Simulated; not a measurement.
# CdS: response to strain

Aim: deform CdS (equal xx and yy strain of -1 %) and compute stress, forces and field gradients with LAPW, PAW and all-electron datasets made for the crystal.

Computed with an electronic-structure code (DFT PBE, scalar-relativistic, unless a step's input says otherwise).

## 1. Starting point

It takes space group P6_3mc (No. 186, hexagonal). Conventional cell: a = 4.135 Å, b = 4.135 Å, c = 6.749 Å, α = 90.00°, β = 90.00°, γ = 120.00°. Cd (site symmetry 3m) is surrounded by 4 S at 2.51 to 2.60 Å. S (site symmetry 3m) is surrounded by 4 Cd at 2.51 to 2.60 Å.

As a file:

```
Cd S
1.0
     4.13480    0.00000    0.00000
    -2.06740    3.58084    0.00000
     0.00000    0.00000    6.74900
Cd S
2 2
Direct
  0.33333 0.66667 0.00000
  0.66667 0.33333 0.50000
  0.33333 0.66667 0.38500
  0.66667 0.33333 0.88500
```

Atoms are numbered in the order of the input: Cd1, Cd2, S3, S4.

## 2. The deformed structure

Space group P6_3mc before, P6_3mc after.

## 3. Full-potential LAPW

input.yaml reads:

```yaml
crystal:
  lattice:
    - [4.0934512114, 0.0, 0.0]
    - [-2.0467256057, 3.5450327382, 0.0]
    - [0.0, 0.0, 6.749]
  atoms:
    - { symbol: Cd, position: [0.3333333333, 0.6666666667, 0.0] }
    - { symbol: Cd, position: [0.6666666667, 0.3333333333, 0.5] }
    - { symbol: S, position: [0.3333333333, 0.6666666667, 0.385] }
    - { symbol: S, position: [0.6666666667, 0.3333333333, 0.885] }
kpoints:
  mp_grid: { grid: [7, 7, 4] }
  band_path:
    path:
      - [0.0, 0.0, 0.0]
      - [0.5, 0.0, 0.0]
      - [0.3333333333, 0.3333333333, 0.0]
      - [0.0, 0.0, 0.0]
      - [0.0, 0.0, 0.5]
      - [0.5, 0.0, 0.5]
      - [0.3333333333, 0.3333333333, 0.5]
      - [0.0, 0.0, 0.5]
      - [0.5, 0.0, 0.5]
    npoints: 5
scf:
  occupations: { method: fermi_dirac, width: 0.01 }
hamiltonian:
  xc: pbe
  pseudopotentials: { kind: all_electron, lapw: { basis_error: 0.001 } }
output:
  forces: true
  stress: true
  eigenvalues: true
```

On the command line:

```sh
$ dft run input.yaml --threads 1 --pin off --max-ram 4096MiB --backend cpu --events-out ev --progress --plain --runs-dir out
```

Output, shortened:

```text
LAPW: plane waves up to 8.185 Å⁻¹, error target 1.0e-3 eV per atom; small_component_spin mean_spin; S in spheres of 1.079 Å, 14 of its electrons in bands, Dirac shells []; Cd in spheres of 1.408 Å, 20 of its electrons in bands, Dirac shells []
[...]
Pseudopotentials: kind: all_electron
Pseudopotential: Cd, LAPW, valence charge 20, Koelling and Harmon's equation, gaussian nucleus
Pseudopotential: S, LAPW, valence charge 14, Koelling and Harmon's equation, gaussian nucleus
Functional definition: PBE
[...]
Crystal: 4 atoms, lattice volume = 97.938 Å³
Basis set: ecut = 255.25268687496362 eV, 917 PW (Γ), exchange–correlation at level 2
Bands: 41, of which v1, the nominal top of the filled ones, is band 34 counted from 1 (33 counted from 0)
Symmetry: 12 space group operations
Space group: P63mc (ITA 186), of the structure as read, at distance tolerance 4.6e-5 Å
k-points: 24 of 196 (time reversal used)
[...]
SCF iter   1: F=—  HF=-326199.849165 eV  |F-HF|=—  |Δ(HF+E_count)|=         —  Δρ=3.86e-2  dr2=2.93e0  ethr=4.31e-3  ⟨swp⟩=2.0  Hψ=6711  notcnv=0
[...]
the basis was enlarged: its passes take 150.8 KiB over the memory plan, 1 of 1 planned eigensolver slots
[...]
SCF iter   9: F=-326198.760819 eV  HF=-326198.760819 eV  |F-HF|=1.56e-8  |Δ(HF+E_count)|=   9.06e-7  Δρ=3.32e-6  dr2=1.44e-8  ethr=1.06e-9  ⟨swp⟩=3.0  Hψ=2978  notcnv=0
[...]
NSCF: frozen V_eff on 41 k-points
SCF converged after 9 iterations
Free energy (F): -326198.760819 eV
[...]
E sigma→0 (E₀):  -326198.760819 eV
Fermi energy:    8.584824 eV
[...]
--- Forces (eV/Å), atoms counted from 1 ---
  atom   1  Cd    -0.00000000    -0.00000000     0.35023346
  atom   2  Cd    -0.00000000     0.00000000     0.35023346
  atom   3  S     -0.00000000    -0.00000000    -0.35024815
  atom   4  S      0.00000000     0.00000000    -0.35024815
[...]
--- Stress (GPa, compression-positive) ---
        5.196076      -0.000000      -0.000000
       -0.000000       5.196076       0.000000
       -0.000000       0.000000       1.634870
  P = ⅓ Tr σ = 4.0090 GPa (40.090 kbar)
--- Band table (eV; the first three rows and the last of 24) ---
[...]
```

Run time: 24 s. Hardware: 1 thread of Intel Xeon 6975P-C (Granite Rapids), shared host; peak memory 0.42 GiB.

This run gives: pressure 4.01 GPa; gap 1.26 eV, direct at Γ; largest force 0.350 eV/Å.

## 4. PAW on the default files

input.yaml reads:

```yaml
crystal:
  lattice:
    - [4.0934512114, 0.0, 0.0]
    - [-2.0467256057, 3.5450327382, 0.0]
    - [0.0, 0.0, 6.749]
  atoms:
    - { symbol: Cd, position: [0.3333333333, 0.6666666667, 0.0] }
    - { symbol: Cd, position: [0.6666666667, 0.3333333333, 0.5] }
    - { symbol: S, position: [0.3333333333, 0.6666666667, 0.385] }
    - { symbol: S, position: [0.6666666667, 0.3333333333, 0.885] }
kpoints:
  mp_grid: { grid: [7, 7, 4] }
scf:
  occupations: { method: fermi_dirac, width: 0.01 }
hamiltonian:
  xc: pbe
  pseudopotentials: { kind: paw }
output:
  forces: true
  stress: true
  eigenvalues: true
  efg: { contact_densities: true }
```

On the command line:

```sh
$ dft run input.yaml --threads 1 --pin off --max-ram 4096MiB --backend cpu --events-out ev --progress --plain --runs-dir out
```

Output:

```text
Cd: output.efg is read without spin–orbit coupling, which moves field gradients at and beside such atoms by some per cent and up to a factor of two; PAW files take it under magnetization.noncollinear and magnetization.spin_orbit
Engine: dft
Pseudopotentials: kind: paw
Pseudopotential: Cd, paw, valence charge 20, recommended cutoff 420 eV (normal)
Pseudopotential: S, paw, valence charge 6, recommended cutoff 420 eV (normal)
[... 1 set-up line as earlier in the session ...]
  parameter kappa = 0.804
  parameter beta = 0.06672455060314922
  exchange = pbe_x(kappa = kappa, mu = beta*pi^2/3)
  correlation = pbe_c(beta = beta)
Crystal: 4 atoms, lattice volume = 97.938 Å³
Basis set: ecut = 420 eV, 1919 PW (Γ), exchange–correlation on 60×60×96 points (8 copies of the dense FFT grid, shifted against one another)
Bands: 32, of which v1, the nominal top of the filled ones, is band 26 counted from 1 (25 counted from 0)
[... 2 set-up lines as earlier in the session ...]
k-points: 24 of 196 (time reversal used)
Non-local potential: Cd, projectors of the file, l = 0: 3, l = 1: 2, l = 2: 2, l = 3: 1
Non-local potential: S, projectors of the file, l = 0: 2, l = 1: 2, l = 2: 2
PAW form: soft (Blöchl's): semilocal exchange-correlation on the pseudo side does not see the compensation charge
PAW one-centre angular grid: Cd, 590 points (default); XC on 64 Gauss nodes
PAW one-centre angular grid: S, 110 points (default); XC on 64 Gauss nodes
Initial density: superposition of atomic densities (neutral atoms: chi_scale 0, normalization atom), corrected by the library's trained network
Initial wavefunctions: pseudopotential atomic-orbital guess
Functional: x = pbe(κ = 0.804, μ = 0.2195149727645171), c = pbe(β = 0.06672455060314922)
SCF iter   1: F=—  HF=-18315.560180 eV  |F-HF|=—  |Δ(HF+E_count)|=         —  Δρ=6.21e-4  dr2=3.76e-4  ethr=1.77e-3  ⟨swp⟩=6.2  Hψ=3174  notcnv=0
preconditioner: auto → Resta (q_TF=auto, 2.455 Å⁻¹)  ε∞=4.7  [insulator: Δε(μ)=1.254 eV  Ē_g=11.737 eV  σ=0.010 eV  W_gap=1.00  n_scr=22 (ndim 8)  ℏωp=22.5 eV  f_vac=0.124  D(μ)=0.00/eV (n_scr^D=0)  ε∞_Penn≈4.7]
SCF iter   2: F=—  HF=-18315.561806 eV  |F-HF|=—  |Δ(HF+E_count)|=   1.63e-3  Δρ=2.90e-4  dr2=8.81e-5  ethr=7.23e-7  ⟨swp⟩=2.8  Hψ=1748  notcnv=0  defer=39
SCF iter   3: F=—  HF=-18315.561796 eV  |F-HF|=—  |Δ(HF+E_count)|=   1.00e-5  Δρ=1.21e-4  dr2=1.17e-5  ethr=1.69e-7  ⟨swp⟩=2.0  Hψ=1017  notcnv=0  defer=16
automatic band count: iteration 3 solves 31 bands in place of 32: the levels show a gap, and the empty bands left out lie too high to hold charge; the band table lists the bands solved (type scf.n_extra_bands for more)
SCF iter   4: F=—  HF=-18315.561825 eV  |F-HF|=—  |Δ(HF+E_count)|=   2.95e-5  Δρ=3.72e-5  dr2=1.24e-6  ethr=2.25e-8  ⟨swp⟩=2.0  Hψ=1160  notcnv=0  defer=16
iter 5 did not close the SCF: its close was put off for the readings that it lacked (scf_convergence_deferred on its scf_iter line)
SCF iter   5: F=-18315.561828 eV  HF=-18315.561828 eV  |F-HF|=1.05e-7  |Δ(HF+E_count)|=   2.86e-6  Δρ=9.57e-6  dr2=8.23e-8  ethr=2.38e-9  ⟨swp⟩=2.0  Hψ=1160  notcnv=0  defer=16
SCF iter   6: F=-18315.561828 eV  HF=-18315.561828 eV  |F-HF|=1.79e-9  |Δ(HF+E_count)|=   1.24e-7  Δρ=2.66e-6  dr2=8.40e-9  ethr=1.58e-10  ⟨swp⟩=4.0  Hψ=2926  notcnv=0
SCF 1 converged in 6 iterations: F = -18315.561828 eV  dr2 = 8.40e-9
SCF converged after 6 iterations
Free energy (F): -18315.561828 eV
Harris-Foulkes:  -18315.561828 eV  (|F-HF|=1.79e-9)
Internal energy: -18315.561828 eV  (E = F + TS)
E sigma→0 (E₀):  -18315.561828 eV
Fermi energy:    7.736214 eV
--- Per-component energies (eV) ---
  E_band       = -1005.584366
  E_kinetic    = 1224.941162
  E_local      = -7998.053311  (includes V_loc(G=0)·N_el)
  E_nonlocal   = 124.284931
  E_hartree    = 3676.296347
  E_xc         = -548.391093
  E_vxc        = -619.048106  (∫ρ·V_xc dr)
  E_paw        = -9367.458234  (= ΣΔE_a)
  E_vpaw       = -1090.307576  (= ΣTr[D̂ρ^β])
  E_aug_tail   = 0.000031  (compensation charges beyond the density's cutoff)
  E_ewald      = -5427.181663
  E_smearing   = -0.000000  (= −TS)
  E_closure    = -0.000000  (closes the sum)
  Σ components = -18315.561828   (vs F -18315.561828, Δ=0.00e0)
--- Forces (eV/Å), atoms counted from 1 ---
  atom   1  Cd     0.00000000     0.00000000     0.34919561
  atom   2  Cd     0.00000000     0.00000000     0.34919561
  atom   3  S      0.00000000     0.00000000    -0.34919412
  atom   4  S     -0.00000000    -0.00000000    -0.34919412
  max |Σ_I F_I| component: 2.98e-6 eV/Å
--- Stress (GPa, compression-positive) ---
        5.155610      -0.000000      -0.000000
        0.000000       5.155610       0.000000
       -0.000000       0.000000       1.605071
  P = ⅓ Tr σ = 3.9721 GPa (39.721 kbar)
--- PAW observables at the nuclei: V_zz in 10²¹ V/m², potentials from the cell's mean, atoms counted from 1 ---
  atom   1  Cd V_zz =    +4.017709   η = 0.0000   by run symmetry: allowed
            electrostatic potential = -7704.347601 V   contact ρ = 1035902.885209 e/Å³
  atom   2  Cd V_zz =    +4.017709   η = 0.0000   by run symmetry: allowed
            electrostatic potential = -7704.347601 V   contact ρ = 1035902.885209 e/Å³
  atom   3  S  V_zz =    -0.547587   η = 0.0000   by run symmetry: allowed
            electrostatic potential = -1633.841752 V   contact ρ = 19766.203074 e/Å³
  atom   4  S  V_zz =    -0.547587   η = 0.0000   by run symmetry: allowed
            electrostatic potential = -1633.841752 V   contact ρ = 19766.203074 e/Å³
--- Band table (eV; the first three rows and the last of 24) ---
  k-point 0: bands = ["-94.2281", "-94.2281", "-55.3033", "-55.3027", "-55.3007", "-55.3007", "-55.3006", "-55.3006", "-5.3656", "-4.9449", "-0.6886", "-0.6886", "-0.6186", "-0.6186", "-0.6001", "-0.2111", "-0.2111", "-0.1185", "-0.1185", "0.2351", "2.7623", "6.4038", "6.4038", "7.0247", "7.1029", "7.1029", "8.3625", "9.8935", "13.6036", "13.6036", "13.7313"]
  k-point 1: bands = ["-94.2281", "-94.2281", "-55.3032", "-55.3027", "-55.3007", "-55.3007", "-55.3006", "-55.3006", "-5.3029", "-5.0045", "-0.6810", "-0.6810", "-0.6316", "-0.6316", "-0.5534", "-0.1951", "-0.1951", "-0.1296", "-0.1296", "-0.0235", "3.3629", "6.0525", "6.5009", "6.5009", "6.9948", "6.9948", "9.2267", "9.9711", "13.2708", "13.6679", "13.6679"]
  k-point 2: bands = ["-94.2281", "-94.2281", "-55.3030", "-55.3030", "-55.3007", "-55.3007", "-55.3007", "-55.3007", "-5.1522", "-5.1522", "-0.6590", "-0.6590", "-0.6590", "-0.6590", "-0.3735", "-0.3735", "-0.1600", "-0.1600", "-0.1600", "-0.1600", "4.6364", "4.6364", "6.7422", "6.7422", "6.7422", "6.7422", "9.9700", "9.9700", "13.1845", "13.1845", "13.9294"]
  k-point 23: bands = ["-94.2280", "-94.2280", "-55.3029", "-55.3029", "-55.3011", "-55.3011", "-55.3010", "-55.3010", "-4.8203", "-4.8203", "-0.4617", "-0.4617", "-0.4309", "-0.4309", "-0.2450", "-0.2450", "-0.1719", "-0.1719", "0.3564", "0.3564", "3.0184", "3.0184", "4.6910", "4.6910", "5.9344", "5.9344", "11.4285", "11.4285", "13.1754", "13.1754", "13.7058"]
```

Run time: 3.5 s. Hardware: 1 thread of Intel Xeon 6975P-C (Granite Rapids), shared host; peak memory 0.4 GiB.

Read from it: pressure 3.97 GPa; gap on the k mesh 1.26 eV; largest force 0.349 eV/Å; Vzz Cd1 4.02 (η = 0.00), S3 -0.55 (η = 0.00) (10²¹ V/m²).

## 5. All-electron PAW on datasets made for the crystal

Changes to input.yaml since step 4:

```diff
@@ -16,3 +16,3 @@
   xc: pbe
-  pseudopotentials: { kind: paw }
+  pseudopotentials: { kind: all_electron, datasets: crystal }
 output:
```

On the command line:

```sh
$ dft run input.yaml --threads 1 --pin off --max-ram 4096MiB --backend cpu --events-out ev --progress --plain --runs-dir out
```

Output:

```text
hamiltonian.pseudopotentials.datasets: crystal makes datasets for this crystal and solves the spheres of its atoms anew in each pass: cutoff 260.0 eV, the density's 1040.0 eV; for an error of 0.50 meV an atom under PBE, 2.0 meV for the cell; an energy difference from a run of another recipe may be off by several times the error for the cell, under r2SCAN by more, where some 0.1 meV an atom stays at smaller errors; S in spheres of 1.111 Å, 6 of its electrons in bands; Cd in spheres of 1.371 Å, 12 of its electrons in bands, 8 on its site; only band paths and densities of states list, in semicore columns, the levels of the semicore shells that are solved separately: 4s of Cd, 4p of Cd
Cd: output.efg is read without spin–orbit coupling, which moves field gradients at and beside such atoms by some per cent and up to a factor of two; PAW files take it under magnetization.noncollinear and magnetization.spin_orbit
[... 2 set-up lines as earlier in the session ...]
Pseudopotential: Cd, paw, valence charge 20, recommended cutoff 260 eV (normal), Koelling and Harmon's equation, gaussian nucleus
Pseudopotential: S, paw, valence charge 6, recommended cutoff 260 eV (normal), Koelling and Harmon's equation, gaussian nucleus
[... 5 set-up lines as earlier in the session ...]
Crystal: 4 atoms, lattice volume = 97.938 Å³
Basis set: ecut = 260 eV, 953 PW (Γ), exchange–correlation on 48×48×72 points (8 copies of the dense FFT grid, shifted against one another)
Bands: 22, of which v1, the nominal top of the filled ones, is band 18 counted from 1 (17 counted from 0)
[... 2 set-up lines as earlier in the session ...]
k-points: 24 of 196 (time reversal used)
Non-local potential: Cd, projectors of the file, l = 0: 1, l = 1: 1, l = 2: 2
Non-local potential: S, projectors of the file, l = 0: 1, l = 1: 1, l = 2: 2
[... 1 set-up line as earlier in the session ...]
PAW one-centre angular grid: Cd, 590 points (default); XC on its mesh's 1867 points in the sphere
PAW one-centre angular grid: S, 110 points (default); XC on its mesh's 1917 points in the sphere
Initial density: superposition of atomic densities (neutral atoms: chi_scale 0, normalization atom)
[... 2 set-up lines as earlier in the session ...]
iter 1 solved again at ethr=9.08e-3 eV; its pass at ethr=1.00e-1 eV (dr2=3.27e0 eV) is discarded
SCF iter   1: F=—  HF=-326199.791906 eV  |F-HF|=—  |Δ(HF+E_count)|=         —  Δρ=4.06e-2  dr2=3.29e0  ethr=9.08e-3  ⟨swp⟩=2.5  Hψ=2657  notcnv=0
preconditioner: auto → Resta (q_TF=auto, 2.309 Å⁻¹)  ε∞=5.6  [insulator: Δε(μ)=1.768 eV  Ē_g=10.533 eV  σ=0.010 eV  W_gap=1.00  n_scr=22 (ndim 8)  ℏωp=22.5 eV  f_vac=0.019  D(μ)=0.00/eV (n_scr^D=0)  ε∞_Penn≈5.6]
SCF iter   2: F=—  HF=-326198.885808 eV  |F-HF|=—  |Δ(HF+E_count)|=   9.06e-1  Δρ=1.88e-2  dr2=5.51e-1  ethr=9.08e-3  ⟨swp⟩=3.0  Hψ=1202  notcnv=0  defer=1
iter 3 solved again at ethr=1.02e-4 eV; its pass at ethr=1.53e-3 eV (dr2=3.66e-2 eV) is discarded
SCF iter   3: F=—  HF=-326198.754106 eV  |F-HF|=—  |Δ(HF+E_count)|=   1.32e-1  Δρ=6.48e-3  dr2=3.68e-2  ethr=1.02e-4  ⟨swp⟩=3.0  Hψ=2569  notcnv=0  defer=7
SCF iter   4: F=—  HF=-326198.761116 eV  |F-HF|=—  |Δ(HF+E_count)|=   7.01e-3  Δρ=2.69e-3  dr2=6.29e-3  ethr=1.02e-4  ⟨swp⟩=3.2  Hψ=1422  notcnv=0  defer=2
SCF iter   5: F=—  HF=-326198.761224 eV  |F-HF|=—  |Δ(HF+E_count)|=   1.08e-4  Δρ=7.43e-4  dr2=7.39e-4  ethr=1.75e-5  ⟨swp⟩=3.6  Hψ=1442  notcnv=1  defer=7
SCF iter   6: F=—  HF=-326198.761804 eV  |F-HF|=—  |Δ(HF+E_count)|=   5.80e-4  Δρ=3.90e-4  dr2=2.42e-4  ethr=2.05e-6  ⟨swp⟩=3.0  Hψ=1269  notcnv=0  defer=8
SCF iter   7: F=—  HF=-326198.762159 eV  |F-HF|=—  |Δ(HF+E_count)|=   3.55e-4  Δρ=1.12e-4  dr2=1.43e-5  ethr=6.72e-7  ⟨swp⟩=3.8  Hψ=1309  notcnv=0  defer=9
SCF iter   8: F=—  HF=-326198.762259 eV  |F-HF|=—  |Δ(HF+E_count)|=   9.93e-5  Δρ=3.27e-5  dr2=1.64e-6  ethr=3.98e-8  ⟨swp⟩=3.3  Hψ=1336  notcnv=0  defer=7
SCF iter   9: F=-326198.762261 eV  HF=-326198.762261 eV  |F-HF|=1.24e-7  |Δ(HF+E_count)|=   2.52e-6  Δρ=6.80e-6  dr2=6.11e-8  ethr=4.55e-9  ⟨swp⟩=3.1  Hψ=1280  notcnv=0  defer=2
SCF 1 converged in 9 iterations: F = -326198.762258 eV  dr2 = 6.11e-8
  Residual-converged pass: ⟨swp⟩=4.0  Hψ=1588  notcnv=0  max |occ|·‖R‖ = 6.4e-6 eV (tolerance 6.7e-6 eV)  dr2=6.23e-8  dr2_onsite=3.65e-8  max |Δocc| = 0.0e0
SCF converged after 9 iterations
Free energy (F): -326198.762258 eV
Harris-Foulkes:  -326198.762258 eV  (|F-HF|=1.24e-7)
Internal energy: -326198.762258 eV  (E = F + TS)
E sigma→0 (E₀):  -326198.762258 eV
Past the cutoff: the bands carry plane waves up to 1.75 times it, of which those up to 1.5 times it add -0.000270 eV an atom, each by itself; the spheres take 0.000296 eV an atom off the energy for waves past 1.75 times it
By the cutoff:   a pressure is off by up to 0.007 GPa (1.2 times the spheres' own share and the shells' term, over an atom's volume, and 0.004 GPa: a bound that held against runs at twice the plane waves)
Past the cutoffs: a stress includes 0.0010 GPa for waves and charges beyond them, in addition to the slope of what the spheres take
In the spheres:  the bands' charges fall short by 1.8e-6 e at most (sound up to 1e-3), those of shells solved beside the bands by 1.7e-7 e (sound up to 5e-4)
Fermi energy:    8.584768 eV
--- Per-component energies (eV) ---
  The terms above E_closure are by the made datasets' own strengths, without shells solved beside the bands.
--- Forces (eV/Å), atoms counted from 1 ---
  atom   1  Cd     0.00000000     0.00000000     0.35021773
  atom   2  Cd     0.00000000    -0.00000000     0.35021773
  atom   3  S     -0.00000000     0.00000000    -0.35021436
  atom   4  S     -0.00000000    -0.00000000    -0.35021436
  max |Σ_I F_I| component: 6.75e-6 eV/Å
--- Stress (GPa, compression-positive) ---
        5.192842      -0.000000      -0.000000
       -0.000000       5.192842       0.000000
       -0.000000       0.000000       1.632220
  P = ⅓ Tr σ = 4.0060 GPa (40.060 kbar)
  It holds what live shells' own plane waves past their cutoff add
--- PAW observables at the nuclei: V_zz in 10²¹ V/m², potentials from the cell's mean, atoms counted from 1 ---
  atom   1  Cd V_zz =    +4.057327   η = 0.0000   by run symmetry: allowed
            electrostatic potential = -7704.236886 V   contact ρ = 1035883.303671 e/Å³
  atom   2  Cd V_zz =    +4.057327   η = 0.0000   by run symmetry: allowed
            electrostatic potential = -7704.236886 V   contact ρ = 1035883.303671 e/Å³
  atom   3  S  V_zz =    -0.546210   η = 0.0000   by run symmetry: allowed
            electrostatic potential = -1633.716398 V   contact ρ = 19784.298149 e/Å³
  atom   4  S  V_zz =    -0.546210   η = 0.0000   by run symmetry: allowed
            electrostatic potential = -1633.716398 V   contact ρ = 19784.298149 e/Å³
--- Band table (eV; the first three rows and the last of 24) ---
  k-point 0: bands = ["-4.5162", "-4.0954", "0.1582", "0.1582", "0.2281", "0.2281", "0.2465", "0.6348", "0.6348", "0.7274", "0.7274", "1.0812", "3.6121", "7.2527", "7.2527", "7.8730", "7.9514", "7.9514", "9.2112", "10.7428"]
  k-point 1: bands = ["-4.4535", "-4.1551", "0.1657", "0.1657", "0.2151", "0.2151", "0.2932", "0.6508", "0.6508", "0.7163", "0.7163", "0.8229", "4.2123", "6.9011", "7.3496", "7.3496", "7.8433", "7.8433", "10.0753", "10.8204"]
  k-point 2: bands = ["-4.3028", "-4.3028", "0.1877", "0.1877", "0.1877", "0.1877", "0.4731", "0.4731", "0.6859", "0.6859", "0.6859", "0.6859", "5.4853", "5.4853", "7.5909", "7.5909", "7.5909", "7.5909", "10.8190", "10.8190"]
  k-point 23: bands = ["-3.9707", "-3.9707", "0.3848", "0.3848", "0.4155", "0.4155", "0.6011", "0.6011", "0.6740", "0.6740", "1.2024", "1.2024", "3.8679", "3.8679", "5.5405", "5.5405", "6.7835", "6.7835", "12.2783", "12.2783"]
```

Wall time 9.7 s (1 thread of Intel Xeon 6975P-C (Granite Rapids), shared host); peak memory 0.75 GiB.

This run gives: pressure 4.01 GPa; gap on the k mesh 1.26 eV; largest force 0.350 eV/Å; Vzz Cd1 4.06 (η = 0.00), S3 -0.55 (η = 0.00) (10²¹ V/m²).

## 6. Side by side

Stress (GPa, compression positive):

```tsv
method	xx	yy	zz	yz	xz	xy
LAPW	5.20	5.20	1.63	0.00	0.00	0.00
PAW	5.16	5.16	1.61	0.00	0.00	0.00
crystal datasets	5.19	5.19	1.63	0.00	0.00	0.00
```

Forces (eV/Å):

```tsv
atom	LAPW x	LAPW y	LAPW z	PAW x	PAW y	PAW z	crystal datasets x	crystal datasets y	crystal datasets z
Cd1	0.000	0.000	0.350	0.000	0.000	0.349	0.000	0.000	0.350
Cd2	0.000	0.000	0.350	0.000	0.000	0.349	0.000	0.000	0.350
S3	0.000	0.000	-0.350	0.000	0.000	-0.349	0.000	0.000	-0.350
S4	0.000	0.000	-0.350	0.000	0.000	-0.349	0.000	0.000	-0.350
```

| method | pressure (GPa) | gap on the k mesh (eV) | largest force (eV/Å) | Vzz Cd1 (10²¹ V/m²) | Vzz S3 (10²¹ V/m²) | SCF cycles, all passes |
| --- | --- | --- | --- | --- | --- | --- |
| LAPW | 4.01 | 1.26 | 0.350 | – | – | 9 |
| PAW | 3.97 | 1.26 | 0.349 | 4.02 | -0.55 | 6 |
| crystal datasets | 4.01 | 1.26 | 0.350 | 4.06 | -0.55 | 9 |

## 7. Outcome

| quantity | value |
| --- | --- |
| pressure | LAPW 4.01, PAW 3.97, crystal datasets 4.01 GPa |
| largest shear or deviatoric stress (LAPW) | 2.37 GPa |

What this shows: The largest part of the stress beyond the pressure is 2.37 GPa in size, in the zz component; the atoms are carried along and not relaxed. No run of the undeformed cell stands beside it, so the pressure holds what the given cell had before the change. PAW: stress within 0.04 GPa of LAPW, forces within 1 meV/Å. Crystal datasets: stress within 0.01 GPa of LAPW, forces within 1 meV/Å.
